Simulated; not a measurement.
# SnGe2Te3: from a guess to a relaxed structure, part 2 of 3

Aim: relax a trial structure of SnGe2Te3 and see where it ends.

DFT PBE, scalar-relativistic, plane waves, PAW. The steps go on from the part before.

**4. Relaxation on the finer mesh**

The end of the coarse run is made exact in the group found at a tolerance of 0.06 Å and reduced to its primitive cell.

File input.yaml:

```yaml
crystal:
  lattice:
    - [4.3142639943, 0.0, 0.0]
    - [-2.1571319971, 3.7362622177, 0.0]
    - [0.0, 0.0, 11.162689327]
  atoms:
    - { symbol: Sn, position: [0.6666666667, 0.3333333333, 0.6714680398] }
    - { symbol: Ge, position: [0.0, 0.0, 0.0120237662] }
    - { symbol: Ge, position: [0.3333333333, 0.6666666667, 0.3300935144] }
    - { symbol: Te, position: [0.0, 0.0, 0.4588283821] }
    - { symbol: Te, position: [0.6666666667, 0.3333333333, 0.1408656694] }
    - { symbol: Te, position: [0.3333333333, 0.6666666667, 0.8237205481] }
basis:
  ecutwfc: 420
kpoints:
  mp_grid: { grid: [6, 6, 4] }
hamiltonian:
  xc: pbe
scf:
  occupations: { method: gaussian, width: 0.02 }
output:
  forces: true
  stress: true
  eigenvalues: true
  write_density: true
  write_potential: true
  elf: true
  volumetric_format: npy
relax:
  adjacent_minimum: "off"
  f_tol: 0.01
  max_steps: 80
  cell: { stress_tol: 0.05 }
```

Run with:

```console
dft run input.yaml --threads 1 --pin off --max-ram 2560MiB --backend cpu --events-out ev --progress --plain --runs-dir out
```

Log:

```text
Warning: RAYON_NUM_THREADS=1 ignored (pool sized by the plan → 1); use --threads N
Engine: dft, x86_64-unknown-linux-gnu
Pseudopotentials: kind: paw
Pseudopotential: Sn, paw, valence charge 14, recommended cutoff 420 eV (normal), Sn.paw
Pseudopotential: Ge, paw, valence charge 14, recommended cutoff 420 eV (normal), Ge.paw
Pseudopotential: Te, paw, valence charge 16, recommended cutoff 420 eV (normal), Te.paw
Functional definition: PBE
  parameter kappa = 0.804
  parameter beta = 0.06672455060314922
  exchange = pbe_x(kappa = kappa, mu = beta*pi^2/3)
  correlation = pbe_c(beta = beta)
Crystal: 6 atoms, lattice volume = 179.934 Å³
Basis set: ecut = 420 eV, 3499 PW (Γ), exchange–correlation on 60×60×150 points (8 copies of the dense FFT grid, shifted against one another)
Bands: 54, of which v1, the nominal top of the filled ones, is band 45 counted from 1 (44 counted from 0)
Symmetry: 6 space group operations
Space group: P3m1 (ITA 156), of the structure as read, at distance tolerance 5.6e-5 Å
k-points: 24 of 144 (time reversal used)
Non-local potential: Sn, projectors of the file, l = 0: 2, l = 1: 2, l = 2: 2, l = 3: 2
Non-local potential: Ge, projectors of the file, l = 0: 2, l = 1: 2, l = 2: 3, l = 3: 1
Non-local potential: Te, projectors of the file, l = 0: 2, l = 1: 2, l = 2: 2, l = 3: 2
PAW form: soft (Blöchl's): semilocal exchange-correlation on the pseudo side does not see the compensation charge
PAW one-centre angular grid: Sn, 590 points (default); XC on 64 Gauss nodes
PAW one-centre angular grid: Ge, 590 points (default); XC on 64 Gauss nodes
PAW one-centre angular grid: Te, 590 points (default); XC on 64 Gauss nodes
Initial density: superposition of atomic densities (neutral atoms: chi_scale 0, normalization atom), corrected by the library's trained network
Initial wavefunctions: pseudopotential atomic-orbital guess
Functional: x = pbe(κ = 0.804, μ = 0.2195149727645171), c = pbe(β = 0.06672455060314922)
SCF iter   1: F=—  HF=-35554.965549 eV  |F-HF|=—  |Δ(HF+E_count)|=         —  Δρ=1.35e-3  dr2=7.47e-3  ethr=1.77e-3  ⟨swp⟩=7.1  Hψ=5072  notcnv=0
preconditioner: auto → Resta (q_TF=auto, 2.431 Å⁻¹)  ε∞=4.5  [insulator: Δε(μ)=0.509 eV  Ē_g=8.056 eV  σ=0.020 eV  W_gap=1.00  n_scr=50 (ndim 8)  ℏωp=15.2 eV  f_vac=0.011  D(μ)=0.00/eV (n_scr^D=0)  ε∞_Penn≈4.5]
SCF iter   2: F=—  HF=-35554.961549 eV  |F-HF|=—  |Δ(HF+E_count)|=   4.00e-3  Δρ=6.80e-4  dr2=1.06e-3  ethr=8.30e-6  ⟨swp⟩=3.2  Hψ=2936  notcnv=0  defer=73
SCF iter   3: F=—  HF=-35554.961631 eV  |F-HF|=—  |Δ(HF+E_count)|=   8.12e-5  Δρ=3.31e-4  dr2=2.04e-4  ethr=1.17e-6  ⟨swp⟩=2.0  Hψ=1450  notcnv=0  defer=73
SCF iter   4: F=—  HF=-35554.961737 eV  |F-HF|=—  |Δ(HF+E_count)|=   1.06e-4  Δρ=8.48e-5  dr2=1.61e-5  ethr=2.27e-7  ⟨swp⟩=2.0  Hψ=1722  notcnv=0  defer=73
SCF iter   5: F=—  HF=-35554.961645 eV  |F-HF|=—  |Δ(HF+E_count)|=   9.14e-5  Δρ=3.18e-5  dr2=3.03e-6  ethr=1.79e-8  ⟨swp⟩=2.0  Hψ=1933  notcnv=0  defer=73
SCF iter   6: F=—  HF=-35554.961647 eV  |F-HF|=—  |Δ(HF+E_count)|=   1.47e-6  Δρ=9.98e-6  dr2=4.25e-7  ethr=3.36e-9  ⟨swp⟩=2.0  Hψ=1823  notcnv=0  defer=73
SCF iter   7: F=—  HF=-35554.961647 eV  |F-HF|=—  |Δ(HF+E_count)|=   8.50e-8  Δρ=4.87e-6  dr2=1.98e-7  ethr=1.11e-10  ⟨swp⟩=14.9  Hψ=9616  notcnv=0
SCF iter   8: F=-35554.961647 eV  HF=-35554.961647 eV  |F-HF|=3.09e-9  |Δ(HF+E_count)|=   2.12e-8  Δρ=1.78e-6  dr2=9.20e-9  ethr=1.11e-10  ⟨swp⟩=9.2  Hψ=7782  notcnv=0
SCF 1 converged in 8 iterations: F = -35554.961647 eV  dr2 = 9.20e-9
relax step   1: F+E_penalty+E_count = -35554.96164701 eV  Δ(F+E_penalty+E_count) = +0.000e0 eV  max|allowed force component| = 9.707e-3 eV/Å  Δτ_max = 0.0000 Å  P = -0.041 GPa  Ω = 179.934 Å³  (8 SCF iters, dr2 threshold 1.00e-7 eV, accepted)
Crystal: 6 atoms, lattice volume = 179.659 Å³
Basis set: ecut = 420 eV, 3511 PW (Γ), exchange–correlation on 60×60×150 points (8 copies of the dense FFT grid, shifted against one another)
Initial density: handed on by an earlier stage of this run
Initial wavefunctions: those handed on with the density
iter 1 solved again at ethr=5.21e-8 eV; its pass at ethr=3.10e-3 eV (dr2=4.69e-5 eV) is discarded
SCF iter   1: F=—  HF=-35554.962010 eV  |F-HF|=—  |Δ(HF+E_count)|=         —  Δρ=8.73e-5  dr2=3.75e-5  ethr=5.21e-8  ⟨swp⟩=3.0  Hψ=6226  notcnv=0
preconditioner: auto → Resta (q_TF=auto, 2.431 Å⁻¹)  ε∞=4.5  [insulator: Δε(μ)=0.517 eV  Ē_g=8.066 eV  σ=0.020 eV  W_gap=1.00  n_scr=50 (ndim 8)  ℏωp=15.2 eV  f_vac=0.011  D(μ)=0.00/eV (n_scr^D=0)  ε∞_Penn≈4.5]
SCF iter   2: F=—  HF=-35554.962005 eV  |F-HF|=—  |Δ(HF+E_count)|=   4.21e-6  Δρ=4.90e-5  dr2=5.08e-6  ethr=4.16e-8  ⟨swp⟩=1.8  Hψ=1384  notcnv=0
SCF iter   3: F=—  HF=-35554.961903 eV  |F-HF|=—  |Δ(HF+E_count)|=   1.02e-4  Δρ=2.71e-5  dr2=1.73e-6  ethr=5.64e-9  ⟨swp⟩=2.2  Hψ=1712  notcnv=0
SCF iter   4: F=—  HF=-35554.961903 eV  |F-HF|=—  |Δ(HF+E_count)|=   1.33e-7  Δρ=5.25e-6  dr2=9.52e-8  ethr=1.92e-9  ⟨swp⟩=2.0  Hψ=1790  notcnv=0
SCF iter   5: F=-35554.961903 eV  HF=-35554.961903 eV  |F-HF|=2.66e-9  |Δ(HF+E_count)|=   4.55e-9  Δρ=2.11e-6  dr2=1.12e-8  ethr=3.51e-11  ⟨swp⟩=10.0  Hψ=8460  notcnv=0
SCF 2 converged in 5 iterations: F = -35554.961903 eV  dr2 = 1.12e-8
relax step   2: F+E_penalty+E_count = -35554.96190301 eV  Δ(F+E_penalty+E_count) = -2.560e-4 eV  max|allowed force component| = 2.089e-2 eV/Å  Δτ_max = 0.0018 Å  P = +0.003 GPa  Ω = 179.659 Å³  energy of the carried Pulay correction = +4.304e-5 eV  (5 SCF iters, dr2 threshold 3.16e-8 eV, accepted)
Crystal: 6 atoms, lattice volume = 179.424 Å³
iter 1 solved again at ethr=6.19e-8 eV; its pass at ethr=3.10e-3 eV (dr2=5.57e-5 eV) is discarded
SCF iter   1: F=—  HF=-35554.962198 eV  |F-HF|=—  |Δ(HF+E_count)|=         —  Δρ=1.51e-4  dr2=4.82e-5  ethr=6.19e-8  ⟨swp⟩=3.0  Hψ=6199  notcnv=0
preconditioner: auto → Resta (q_TF=auto, 2.432 Å⁻¹)  ε∞=4.5  [insulator: Δε(μ)=0.520 eV  Ē_g=8.069 eV  σ=0.020 eV  W_gap=1.00  n_scr=50 (ndim 8)  ℏωp=15.2 eV  f_vac=0.010  D(μ)=0.00/eV (n_scr^D=0)  ε∞_Penn≈4.5]
SCF iter   2: F=—  HF=-35554.962189 eV  |F-HF|=—  |Δ(HF+E_count)|=   8.85e-6  Δρ=8.55e-5  dr2=1.16e-5  ethr=5.35e-8  ⟨swp⟩=1.2  Hψ=1302  notcnv=0
SCF iter   3: F=—  HF=-35554.962084 eV  |F-HF|=—  |Δ(HF+E_count)|=   1.06e-4  Δρ=2.47e-5  dr2=4.64e-6  ethr=1.29e-8  ⟨swp⟩=2.2  Hψ=1814  notcnv=0
SCF iter   4: F=—  HF=-35554.962083 eV  |F-HF|=—  |Δ(HF+E_count)|=   4.09e-7  Δρ=7.04e-6  dr2=1.42e-7  ethr=5.16e-9  ⟨swp⟩=2.0  Hψ=1475  notcnv=0
SCF iter   5: F=-35554.962083 eV  HF=-35554.962083 eV  |F-HF|=8.94e-9  |Δ(HF+E_count)|=   2.91e-8  Δρ=2.38e-6  dr2=1.44e-8  ethr=3.03e-11  ⟨swp⟩=10.2  Hψ=8694  notcnv=0
SCF 3 converged in 5 iterations: F = -35554.962083 eV  dr2 = 1.44e-8
relax step   3: F+E_penalty+E_count = -35554.96208329 eV  Δ(F+E_penalty+E_count) = -1.803e-4 eV  max|allowed force component| = 6.473e-3 eV/Å  Δτ_max = 0.0049 Å  P = +0.002 GPa  Ω = 179.424 Å³  energy of the carried Pulay correction = +7.991e-5 eV  (5 SCF iters, dr2 threshold 2.73e-8 eV, accepted)
Initial wavefunctions: pseudopotential atomic-orbital guess (no wavefunctions were taken with the density)
iter 1 solved again at ethr=1.46e-7 eV; its pass at ethr=3.10e-3 eV (dr2=1.32e-4 eV) is discarded
SCF iter   1: F=—  HF=-35554.960886 eV  |F-HF|=—  |Δ(HF+E_count)|=         —  Δρ=2.00e-4  dr2=1.51e-6  ethr=1.46e-7  ⟨swp⟩=3.6  Hψ=8414  notcnv=0
preconditioner: auto → Resta (q_TF=auto, 2.432 Å⁻¹)  ε∞=4.5  [insulator: Δε(μ)=0.520 eV  Ē_g=8.069 eV  σ=0.020 eV  W_gap=1.00  n_scr=50 (ndim 8)  ℏωp=15.2 eV  f_vac=0.011  D(μ)=0.00/eV (n_scr^D=0)  ε∞_Penn≈4.5]
SCF iter   2: F=—  HF=-35554.961694 eV  |F-HF|=—  |Δ(HF+E_count)|=   8.08e-4  Δρ=1.01e-4  dr2=3.83e-7  ethr=1.68e-9  ⟨swp⟩=2.0  Hψ=1950  notcnv=0
SCF iter   3: F=—  HF=-35554.962004 eV  |F-HF|=—  |Δ(HF+E_count)|=   3.10e-4  Δρ=4.22e-6  dr2=1.48e-8  ethr=4.25e-10  ⟨swp⟩=2.0  Hψ=1621  notcnv=0
SCF iter   4: F=—  HF=-35554.962004 eV  |F-HF|=—  |Δ(HF+E_count)|=   4.48e-7  Δρ=6.27e-7  dr2=1.54e-9  ethr=1.64e-11  ⟨swp⟩=2.0  Hψ=2015  notcnv=0
SCF iter   5: F=—  HF=-35554.962004 eV  |F-HF|=—  |Δ(HF+E_count)|=   3.48e-9  Δρ=2.78e-7  dr2=2.96e-10  ethr=1.71e-12  ⟨swp⟩=2.0  Hψ=1465  notcnv=0
SCF iter   6: F=—  HF=-35554.962004 eV  |F-HF|=—  |Δ(HF+E_count)|=  1.96e-10  Δρ=1.42e-7  dr2=8.85e-11  ethr=1.00e-12  ⟨swp⟩=7.1  Hψ=5913  notcnv=0
SCF iter   7: F=-35554.962004 eV  HF=-35554.962004 eV  |F-HF|=7.28e-12  |Δ(HF+E_count)|=  4.37e-11  Δρ=5.70e-8  dr2=9.51e-12  ethr=1.00e-12  ⟨swp⟩=6.0  Hψ=5478  notcnv=0
SCF 4 converged in 7 iterations: F = -35554.962004 eV  dr2 = 9.51e-12
relax step   4: F+E_penalty+E_count = -35554.96200444 eV  Δ(F+E_penalty+E_count) = +7.885e-5 eV  max|allowed force component| = 6.496e-3 eV/Å  Δτ_max = 0.0000 Å  P = +0.002 GPa  Ω = 179.424 Å³  stress off target by 9.65e-3 GPa  SCF on the basis re-selected at this cell (its energy is not comparable with the rows above)  (7 SCF iters)
basis re-selected at this cell: Δ(F+E_penalty+E_count) = +7.885e-5 eV, ΔP = +0.000 GPa vs the last step (what re-selecting the basis moved, of the pressure what is left beyond the Pulay correction that the steps carried, after the strain that the cell walked since its last selection, with what the two solves' SCF thresholds leave and, on support functions, any second-order correction that the steps lacked; it is no measure of the basis error at this ecutwfc). This SCF's stress stands 9.65e-3 GPa from its target on what of the cell is left free (relax.cell.stress_tol is 5.00e-2 GPa) and its largest allowed force component is 6.50e-3 eV/Å (relax.f_tol is 1.00e-2 eV/Å): within both
SCF converged after 7 iterations
Free energy (F): -35554.962004 eV
Harris-Foulkes:  -35554.962004 eV  (|F-HF|=7.28e-12)
Internal energy: -35554.962004 eV  (E = F + TS)
E sigma→0 (E₀):  -35554.962004 eV
Fermi energy:    8.832702 eV
--- Per-component energies (eV) ---
  E_band       = -1197.001016
  E_kinetic    = 943.089762
  E_local      = -9584.449545  (includes V_loc(G=0)·N_el)
  E_nonlocal   = -136.279521
  E_hartree    = 5106.556672
  E_xc         = -905.403501
  E_vxc        = -535.251518  (∫ρ·V_xc dr)
  E_paw        = -22149.790972  (= ΣΔE_a)
  E_vpaw       = -2097.223831  (= ΣTr[D̂ρ^β])
  E_aug_tail   = 0.000120  (compensation charges beyond the density's cutoff)
  E_ewald      = -8828.685019
  E_smearing   = -0.000000  (= −TS)
  E_closure    = 0.000000  (closes the sum)
  Σ components = -35554.962004   (vs F -35554.962004, Δ=0.00e0)
--- Forces (eV/Å), atoms counted from 1 ---
  atom   1  Sn    -0.00000000    -0.00000000    -0.00185817
  atom   2  Ge    -0.00000000    -0.00000000    -0.00461773
  atom   3  Ge    -0.00000000    -0.00000000    -0.00354400
  atom   4  Te     0.00000000     0.00000000     0.00649582
  atom   5  Te     0.00000000     0.00000000     0.00138598
  atom   6  Te     0.00000000     0.00000000     0.00213774
  max |Σ_I F_I| component: 3.52e-7 eV/Å
--- Stress (GPa, compression-positive) ---
       -0.001488       0.000000      -0.000000
        0.000000      -0.001488      -0.000000
       -0.000000      -0.000000       0.009647
  P = ⅓ Tr σ = 0.0022 GPa (0.022 kbar)
--- Band table (eV; the first three rows and the last of 24) ---
  k-point 0: bands = ["-28.2255", "-28.2255", "-28.2168", "-28.2168", "-28.2099", "-28.2099", "-28.2037", "-28.1979", "-28.1979", "-28.1908", "-28.1375", "-28.1375", "-28.1366", "-28.1313", "-28.1313", "-16.2211", "-16.2211", "-16.2134", "-16.2134", "-16.2113", "-16.1911", "-16.1911", "-16.1827", "-16.1827", "-16.1801", "-12.9223", "-12.9223", "-12.9016", "-12.9016", "-12.8988", "-4.0538", "-3.3413", "-3.1157", "1.0198", "1.3267", "3.6901", "6.8231", "6.8962", "6.8962", "7.0296", "7.0296", "7.2709", "7.2709", "7.7731", "8.3932", "9.7945", "9.7945", "10.1043", "10.2244", "10.2244", "10.2603", "11.4820", "11.9409", "11.9409"]
  k-point 1: bands = ["-28.2255", "-28.2255", "-28.2168", "-28.2168", "-28.2099", "-28.2099", "-28.2037", "-28.1979", "-28.1979", "-28.1908", "-28.1375", "-28.1375", "-28.1366", "-28.1313", "-28.1313", "-16.2211", "-16.2211", "-16.2134", "-16.2134", "-16.2113", "-16.1911", "-16.1911", "-16.1827", "-16.1827", "-16.1801", "-12.9223", "-12.9223", "-12.9016", "-12.9016", "-12.8988", "-4.0110", "-3.5351", "-2.9349", "0.5939", "1.9316", "3.4109", "6.8976", "6.8976", "6.9623", "7.0164", "7.0164", "7.2904", "7.2904", "7.7199", "8.3995", "9.5978", "9.5978", "9.8780", "10.5766", "10.5766", "10.5794", "11.3688", "11.7152", "11.7152"]
  k-point 2: bands = ["-28.2255", "-28.2255", "-28.2168", "-28.2168", "-28.2098", "-28.2098", "-28.2037", "-28.1979", "-28.1979", "-28.1908", "-28.1375", "-28.1375", "-28.1366", "-28.1313", "-28.1313", "-16.2211", "-16.2211", "-16.2134", "-16.2134", "-16.2113", "-16.1911", "-16.1911", "-16.1827", "-16.1827", "-16.1801", "-12.9223", "-12.9223", "-12.9016", "-12.9016", "-12.8988", "-3.9437", "-3.6837", "-2.8224", "0.3814", "2.5832", "2.8759", "6.8993", "6.8993", "7.0045", "7.0045", "7.1195", "7.3086", "7.3086", "7.6431", "8.4061", "9.4822", "9.4822", "9.7682", "10.8647", "11.0375", "11.0375", "11.1735", "11.3029", "11.3029"]
  k-point 23: bands = ["-28.2247", "-28.2245", "-28.2160", "-28.2158", "-28.2102", "-28.2102", "-28.2029", "-28.1982", "-28.1982", "-28.1900", "-28.1378", "-28.1377", "-28.1357", "-28.1306", "-28.1305", "-16.2220", "-16.2201", "-16.2140", "-16.2139", "-16.2098", "-16.1919", "-16.1900", "-16.1834", "-16.1833", "-16.1786", "-12.9245", "-12.9169", "-12.9048", "-12.9043", "-12.8914", "-2.2957", "-2.2879", "-2.2165", "0.2538", "0.2802", "1.4115", "4.2880", "4.3446", "4.5554", "5.0759", "5.1701", "5.2256", "7.5975", "7.7134", "7.7620", "9.5965", "9.7077", "9.7961", "12.6868", "12.7879", "12.9964", "13.2029", "13.3510", "13.4277"]
--- Relaxed structure (3 steps of the walk, 3 accepted, 1 SCFs on fresh bases) ---
  F+E_penalty+E_count = -35554.96200444 eV   max|allowed force component| = 6.496e-3 eV/Å   (the final SCF, on the basis selected at the relaxed cell)
  cell:  # Å, volume = 179.4241 Å³
    - [4.317922106335413, -2.889205338963761e-11, -5.865504843630778e-19]
    - [-2.158961053142685, 3.739430235663325, 6.651333486641057e-19]
    - [-1.5176356477400566e-18, 1.1109864015343613e-18, 11.112215419552884]
  atoms:
    - { symbol: Sn, position: [0.6666666666666666, 0.33333333333333337, 0.671054817984101] }
    - { symbol: Ge, position: [-1.5388156339883753e-20, 2.252982455105032e-20, 0.011745413062512441] }
    - { symbol: Ge, position: [0.3333333333333333, 0.6666666666666666, 0.32978843820170367] }
    - { symbol: Te, position: [2.03899775100931e-20, -2.985299900492989e-20, 0.45919721213316816] }
    - { symbol: Te, position: [0.6666666666666666, 0.33333333333333337, 0.14129034176880795] }
    - { symbol: Te, position: [0.3333333333333333, 0.6666666666666666, 0.823923696849707] }
```

Run time: 4 min. Hardware: 1 thread of AMD EPYC (Zen 3), shared host; peak memory 0.54 GiB.

Step by step:

| step | energy from step 1 (eV/cell) | largest force component (eV/Å) | pressure (GPa) | volume (Å³) |
| --- | --- | --- | --- | --- |
| 1 | 0.0000 | 0.0097 | -0.04 | 179.93 |
| 2 | -0.0003 | 0.0209 | 0.00 | 179.66 |
| 3 | -0.0004 | 0.0065 | 0.00 | 179.42 |
| 4 | -0.0004 | 0.0065 | 0.00 | 179.42 |

Step 1 is the start. Step 4 repeats the geometry before it on a plane-wave basis chosen anew for that cell, so its energy need not be comparable with the rows above.

|  | before | after | change |
| --- | --- | --- | --- |
| a (Å) | 4.314 | 4.318 | +0.1 % |
| b (Å) | 4.314 | 4.318 | +0.1 % |
| c (Å) | 11.163 | 11.112 | -0.5 % |
| volume (Å³/atom) | 29.99 | 29.90 | -0.3 % |
| shortest distance (Å) | 2.876 | 2.878 | +0.1 % |
| space group (0.01 Å) | P3m1 | P3m1 | same |

Forces and stress were held to the start's 6 operations: a distortion of lower symmetry was not tested.

Density in a lattice plane of the grid's cell (edges 4.32 and 11.11 Å, at 0.000 of the third edge), which holds Ge and Te.

Ten even steps from '0' (0.01 e/Å³) to '9' (46.09 e/Å³):
```
0000000000
0000000000
0000000000
0000000000
0000000000
0000000000
0000000000
0000000000
0000000000
1000000000
3100000001
0000000000
0000000000
0000000000
0000000000
0000000000
0000000000
0000000000
2000000000
9100000001
```
Columns run along the first of these edges and rows up along the second, over one cell in 10 and 20 even steps from the bottom left corner. Atoms in the plane (fractional): Ge at (1.00, 0.01), Te at (0.00, 0.46).

ELF in the same plane.

Ten even steps from ' ' (0.02) to '@' (0.67):
```
++**##--......--##**
%%**----**%%**----**
....::**@@@@@@**::..
    ::##@@@@@@##::  
    ::++##%%##++::  
    ..--++++++--..  
..  ..--==++==--..  
%%##--::======::--##
%%@@@@++......++@@@@
  --##%%--  --%%##--
    **@@==..==@@**  
==**%%%%==--==%%%%**
%%%%##++==++==++##%%
--::..::==++==::..::
      ..--==--..    
    ..==##%%##==..  
::::--##%%%%%%##--::
++++++##%%%%%%##++++
..--++++++++++++++--
....**++......++**..
```
Columns run along the first of these edges and rows up along the second, over one cell in 10 and 20 even steps from the bottom left corner. Atoms in the plane (fractional): Ge at (1.00, 0.01), Te at (0.00, 0.46).

Both are smooth fields of the valence electrons: close to the nuclei they are not physical.

Outside the cores ELF peaks at 0.70 beside Te, off the lines to its neighbours, 1.3 Å from Te; 0.67 on the Te–Ge line, 1.3 Å from Te; 0.67 on the Te–Sn line, 1.3 Å from Te.

(Continued in part 3 of 3.)
